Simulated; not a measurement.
# Zn²⁺ in [Ar] 3d10: an all-electron calculation

What are the levels of the zinc ion Zn2+, how large are its shells, and how does its energy divide?

Program: a radial shooting solver on a logarithmic mesh, Libxc functionals. Level of theory: Dirac Kohn-Sham, PBE, spin-unpolarised, spherical densities, finite nucleus. These are calculated values, not measurements, unless marked.

### Step 1. The atom as given

```
element            : zinc (Z = 30)
charge             : +2
electrons          : 28
configuration      : [Ar] 3d10
nuclear rms radius : 3.9283 fm
```

Outer shells as boxes (Hund's rule):

Zn²⁺
```
[Ar] core
3d [↑↓][↑↓][↑↓][↑↓][↑↓]
```

### Step 2. The run

Settings of this run:

```text
Z 30
configuration [Ar] 3d10 4s0 4p0
relativity Dirac
functional pbe,pbe
spin unpolarised
j_filling energy
nucleus finite rms 3.9283 fm
c 137.035999084
```

Launch:

```bash
$ python run_ks.py task.json out
```

All runs below come from this command, one after another.

**Question.** What will this run give?

**Answer**, as computed:

```
                        quantity                    value
                    total energy      -1795.03417 hartree
exchange-correlation share of it                   3.96 %
                            −T/E                   1.0186
          highest occupied level        3d5/2, -30.709 eV
    most extended occupied level  3d5/2, <r> = 0.883 bohr
 radius at density 0.001 e/bohr³                2.89 bohr
    maxima of the radial density                        3
         ionisation energy, NIST         39.723 (exp.) eV
```

The radial density shows 3 maxima for 3 occupied principal shells. Relativity lifts −T/E to 1.019. Minus the highest eigenvalue, 30.709 eV, is 77 % of the tabulated ionisation energy (39.723 eV); the potential of a semilocal functional falls off too fast, so its top eigenvalue is too shallow. 

**Sources of the measured values.**

From NIST: ionisation energy of Zn²⁺ 39.7233 eV.

Cost: the run behind this took 0.13 s on one thread (processor not recorded).
